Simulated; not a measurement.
# BN: response to strain

Aim: deform BN (equal xx and yy strain of +2 %) and compute stress, forces and field gradients with LAPW, PAW and all-electron datasets made for the crystal.

Program: an electronic-structure code. Level of theory: DFT PBE, scalar-relativistic. These are calculated values, not measurements.

**1. Starting point**

Symmetry: P6_3/mmc, No. 194, hexagonal system. Conventional cell: a = 2.504 Å, b = 2.504 Å, c = 6.661 Å, α = 90.00°, β = 90.00°, γ = 120.00°. Around B (site symmetry -6m2) lie 3 N at 1.45 Å. N (site symmetry -6m2) is surrounded by 3 B at 1.45 Å.

Structure file:

```cif
data_structure
_symmetry_space_group_name_H-M 'P 1'
_symmetry_Int_Tables_number 1
_cell_length_a 2.5040
_cell_length_b 2.5040
_cell_length_c 6.6612
_cell_angle_alpha 90.000
_cell_angle_beta 90.000
_cell_angle_gamma 120.000
_cell_volume 36.17
loop_
_atom_site_label
_atom_site_type_symbol
_atom_site_fract_x
_atom_site_fract_y
_atom_site_fract_z
_atom_site_occupancy
B1 B 0.33333 0.66667 0.25000 1
B2 B 0.66667 0.33333 0.75000 1
N1 N 0.33333 0.66667 0.75000 1
N2 N 0.66667 0.33333 0.25000 1
```

Atoms are numbered in the order of the input: B1, B2, N3, N4.

**2. After the deformation**

Space group P6_3/mmc before, P6_3/mmc after.

**3. Full-potential LAPW**

File input.yaml:

```yaml
crystal:
  lattice:
    - [2.5540715384, 0.0, 0.0]
    - [-1.2770357692, 2.2118908353, 0.0]
    - [0.0, 0.0, 6.6612]
  atoms:
    - { symbol: B, position: [0.3333333333, 0.6666666667, 0.25] }
    - { symbol: B, position: [0.6666666667, 0.3333333333, 0.75] }
    - { symbol: "N", position: [0.3333333333, 0.6666666667, 0.75] }
    - { symbol: "N", position: [0.6666666667, 0.3333333333, 0.25] }
kpoints:
  mp_grid: { grid: [11, 11, 4] }
  band_path:
    path:
      - [0.0, 0.0, 0.0]
      - [0.5, 0.0, 0.0]
      - [0.3333333333, 0.3333333333, 0.0]
      - [0.0, 0.0, 0.0]
      - [0.0, 0.0, 0.5]
      - [0.5, 0.0, 0.5]
      - [0.3333333333, 0.3333333333, 0.5]
      - [0.0, 0.0, 0.5]
      - [0.5, 0.0, 0.5]
    npoints: 5
scf:
  occupations: { method: fermi_dirac, width: 0.02 }
hamiltonian:
  xc: pbe
  pseudopotentials: { kind: all_electron, lapw: { basis_error: 0.001 } }
output:
  forces: true
  stress: true
  eigenvalues: true
```

Launch:

```console
> dft run input.yaml --threads 1 --pin off --max-ram 4096MiB --backend cpu --events-out ev --progress --plain --runs-dir out
```

What it wrote, cut to the lines that bear on the results:

```text
LAPW: plane waves up to 11.487 Å⁻¹, error target 1.0e-3 eV per atom; small_component_spin mean_spin; B in spheres of 0.694 Å, 5 of its electrons in bands, Dirac shells []; N in spheres of 0.780 Å, 7 of its electrons in bands, Dirac shells []
[...]
Pseudopotentials: kind: all_electron
Pseudopotential: B, LAPW, valence charge 5, Koelling and Harmon's equation, gaussian nucleus
Pseudopotential: N, LAPW, valence charge 7, Koelling and Harmon's equation, gaussian nucleus
Functional definition: PBE
[...]
Crystal: 4 atoms, lattice volume = 37.631 Å³
Basis set: ecut = 502.7405415546411 eV, 985 PW (Γ), exchange–correlation at level 2
Bands: 16, of which v1, the nominal top of the filled ones, is band 12 counted from 1 (11 counted from 0)
Symmetry: 24 space group operations
Space group: P63/mmc (ITA 194), of the structure as read, at distance tolerance 3.4e-5 Å
k-points: 48 of 484
[...]
SCF iter   1: F=—  HF=-4340.691335 eV  |F-HF|=—  |Δ(HF+E_count)|=         —  Δρ=1.44e-1  dr2=7.85e0  ethr=3.27e-2  ⟨swp⟩=2.2  Hψ=5504  notcnv=0
[...]
the basis was enlarged: its passes take 118.5 KiB over the memory plan, 1 of 1 planned eigensolver slots
[...]
SCF iter   7: F=-4337.575092 eV  HF=-4337.575092 eV  |F-HF|=8.41e-10  |Δ(HF+E_count)|=   3.77e-7  Δρ=2.14e-6  dr2=1.18e-9  ethr=8.55e-10  ⟨swp⟩=3.0  Hψ=2051  notcnv=0
[...]
the search or the solves at the SCF's close seem to have found levels that the self-consistency loop had missed (the run counts 1). By its estimate they hold under 1e-12 electrons; where the run keeps them, the occupations were computed again with them
NSCF: frozen V_eff on 41 k-points
SCF converged after 7 iterations
Free energy (F): -4337.575092 eV
[...]
E sigma→0 (E₀):  -4337.575092 eV
Fermi energy:    6.694340 eV
[...]
--- Forces (eV/Å), atoms counted from 1 ---
  atom   1  B     -0.00000000     0.00000000    -0.00000000
  atom   2  B     -0.00000000    -0.00000000     0.00000000
  atom   3  N     -0.00000000     0.00000000    -0.00000000
  atom   4  N      0.00000000    -0.00000000     0.00000000
[...]
--- Stress (GPa, compression-positive) ---
      -16.288077       0.000000       0.000000
        0.000000     -16.288077       0.000000
        0.000000       0.000000       2.696480
  P = ⅓ Tr σ = -9.9599 GPa (-99.599 kbar)
--- Band table (eV; the first three rows and the last of 48) ---
  k-point 0: bands = ["-370.1018", "-370.1018", "-167.5615", "-167.5615", "-12.9006", "-12.6079", "-1.3682", "0.7635", "3.1478", "3.1478", "3.1877", "3.1877", "9.7733", "14.6004", "15.6168", "15.6168"]
[...]
```

Run time: 10 s. Hardware: 1 thread of Intel Xeon 6975P-C (Granite Rapids), shared host; peak memory 0.4 GiB.

Read from it: pressure -9.96 GPa; gap 4.15 eV, indirect from M–K to M.

**4. PAW with frozen cores**

File input.yaml:

```yaml
crystal:
  lattice:
    - [2.5540715384, 0.0, 0.0]
    - [-1.2770357692, 2.2118908353, 0.0]
    - [0.0, 0.0, 6.6612]
  atoms:
    - { symbol: B, position: [0.3333333333, 0.6666666667, 0.25] }
    - { symbol: B, position: [0.6666666667, 0.3333333333, 0.75] }
    - { symbol: "N", position: [0.3333333333, 0.6666666667, 0.75] }
    - { symbol: "N", position: [0.6666666667, 0.3333333333, 0.25] }
kpoints:
  mp_grid: { grid: [11, 11, 4] }
scf:
  occupations: { method: fermi_dirac, width: 0.02 }
hamiltonian:
  xc: pbe
  pseudopotentials: { kind: paw }
output:
  forces: true
  stress: true
  eigenvalues: true
  efg: { contact_densities: true }
```

Launch:

```console
> dft run input.yaml --threads 1 --pin off --max-ram 4096MiB --backend cpu --events-out ev --progress --plain --runs-dir out
```

What it wrote, cut to the lines that bear on the results:

```text
[...]
Pseudopotentials: kind: paw
Pseudopotential: B, paw, valence charge 3, recommended cutoff 420 eV (normal)
Pseudopotential: N, paw, valence charge 5, recommended cutoff 420 eV (normal)
[... 1 set-up line as earlier in the session ...]
[...]
Crystal: 4 atoms, lattice volume = 37.631 Å³
Basis set: ecut = 420 eV, 737 PW (Γ), exchange–correlation on 36×36×90 points (8 copies of the dense FFT grid, shifted against one another)
Bands: 12, of which v1, the nominal top of the filled ones, is band 8 counted from 1 (7 counted from 0)
[... 2 set-up lines as earlier in the session ...]
k-points: 48 of 484
[...]
SCF iter   1: F=—  HF=-1084.747227 eV  |F-HF|=—  |Δ(HF+E_count)|=         —  Δρ=1.87e-3  dr2=4.62e-4  ethr=1.77e-3  ⟨swp⟩=6.2  Hψ=3566  notcnv=0
[...]
        0.000000     -16.232850       0.000000
        0.000000       0.000000       2.684053
  P = ⅓ Tr σ = -9.9272 GPa (-99.272 kbar)
--- PAW observables at the nuclei: V_zz in 10²¹ V/m², potentials from the cell's mean, atoms counted from 1 ---
  atom   1  B  V_zz =    +2.710179   η = 0.0000   by run symmetry: allowed
            electrostatic potential = -321.411305 V   contact ρ = 486.666212 e/Å³
  atom   2  B  V_zz =    +2.710179   η = 0.0000   by run symmetry: allowed
            electrostatic potential = -321.411305 V   contact ρ = 486.666212 e/Å³
  atom   3  N  V_zz =    -0.931305   η = 0.0000   by run symmetry: allowed
            electrostatic potential = -511.487722 V   contact ρ = 1411.262116 e/Å³
  atom   4  N  V_zz =    -0.931305   η = 0.0000   by run symmetry: allowed
            electrostatic potential = -511.487722 V   contact ρ = 1411.262116 e/Å³
--- Band table (eV; the first three rows and the last of 48) ---
  k-point 0: bands = ["-13.0796", "-12.7867", "-1.5472", "0.5847", "2.9733", "2.9733", "3.0133", "3.0133", "9.5893", "14.4198", "15.4510", "15.4510"]
[...]
```

Run time: 1.1 s. Hardware: 1 thread of Intel Xeon 6975P-C (Granite Rapids), shared host; peak memory 0.34 GiB.

This run gives: pressure -9.93 GPa; gap on the k mesh 4.23 eV; Vzz B1 2.71 (η = 0.00), N3 -0.93 (η = 0.00) (10²¹ V/m²).

**5. Datasets made for this crystal**

Changes to input.yaml since step 4:

```diff
@@ -16,3 +16,3 @@
   xc: pbe
-  pseudopotentials: { kind: paw }
+  pseudopotentials: { kind: all_electron, datasets: crystal }
 output:
```

Launch:

```console
> dft run input.yaml --threads 1 --pin off --max-ram 4096MiB --backend cpu --events-out ev --progress --plain --runs-dir out
```

What it wrote, cut to the lines that bear on the results:

```text
[...]
[... 1 set-up line as earlier in the session ...]
Pseudopotential: B, paw, valence charge 5, recommended cutoff 540 eV (normal), Koelling and Harmon's equation, gaussian nucleus
Pseudopotential: N, paw, valence charge 5, recommended cutoff 540 eV (normal), Koelling and Harmon's equation, gaussian nucleus
[... 1 set-up line as earlier in the session ...]
[...]
Crystal: 4 atoms, lattice volume = 37.631 Å³
Basis set: ecut = 540 eV, 1069 PW (Γ), exchange–correlation on 40×40×108 points (8 copies of the dense FFT grid, shifted against one another)
Bands: 12, of which v1, the nominal top of the filled ones, is band 8 counted from 1 (7 counted from 0)
[... 2 set-up lines as earlier in the session ...]
k-points: 48 of 484
[...]
        0.000000       0.000000       2.698593
  P = ⅓ Tr σ = -9.9615 GPa (-99.615 kbar)
  It holds what live shells' own plane waves past their cutoff add
--- PAW observables at the nuclei: V_zz in 10²¹ V/m², potentials from the cell's mean, atoms counted from 1 ---
  atom   1  B  V_zz =    +2.796441   η = 0.0000   by run symmetry: allowed
            electrostatic potential = -321.442602 V   contact ρ = 486.676455 e/Å³
  atom   2  B  V_zz =    +2.796441   η = 0.0000   by run symmetry: allowed
            electrostatic potential = -321.442602 V   contact ρ = 486.676455 e/Å³
  atom   3  N  V_zz =    -0.763048   η = 0.0000   by run symmetry: allowed
            electrostatic potential = -511.507016 V   contact ρ = 1411.503620 e/Å³
  atom   4  N  V_zz =    -0.763048   η = 0.0000   by run symmetry: allowed
            electrostatic potential = -511.507016 V   contact ρ = 1411.503620 e/Å³
--- Band table (eV; the first three rows and the last of 48) ---
  k-point 0: bands = ["-12.9006", "-12.6079", "-1.3682", "0.7634", "3.1477", "3.1477", "3.1876", "3.1876", "9.7733", "14.6003"]
[...]
```

Wall time 4.5 s (1 thread of Intel Xeon 6975P-C (Granite Rapids), shared host); peak memory 0.51 GiB.

In short: pressure -9.96 GPa; gap on the k mesh 4.22 eV; Vzz B1 2.80 (η = 0.00), N3 -0.76 (η = 0.00) (10²¹ V/m²).

**6. Side by side**

Stress (GPa, compression positive):

| method | xx | yy | zz | yz | xz | xy |
| --- | --- | --- | --- | --- | --- | --- |
| LAPW | -16.29 | -16.29 | 2.70 | 0.00 | 0.00 | 0.00 |
| PAW | -16.23 | -16.23 | 2.68 | 0.00 | 0.00 | 0.00 |
| crystal datasets | -16.29 | -16.29 | 2.70 | 0.00 | 0.00 | 0.00 |

| method | pressure (GPa) | gap on the k mesh (eV) | Vzz B1 (10²¹ V/m²) | Vzz N3 (10²¹ V/m²) | SCF cycles, all passes |
| --- | --- | --- | --- | --- | --- |
| LAPW | -9.96 | 4.22 | – | – | 7 |
| PAW | -9.93 | 4.23 | 2.71 | -0.93 | 6 |
| crystal datasets | -9.96 | 4.22 | 2.80 | -0.76 | 8 |

**7. Summary of results**

| quantity | value |
| --- | --- |
| pressure | LAPW -9.96, PAW -9.93, crystal datasets -9.96 GPa |
| largest shear or deviatoric stress (LAPW) | 12.66 GPa |

In words: The largest part of the stress beyond the pressure is 12.66 GPa in size, in the zz component; the atoms are carried along and not relaxed. No run of the undeformed cell stands beside it, so the pressure holds what the given cell had before the change. PAW: stress within 0.06 GPa of LAPW. Crystal datasets: stress within 0.01 GPa of LAPW.
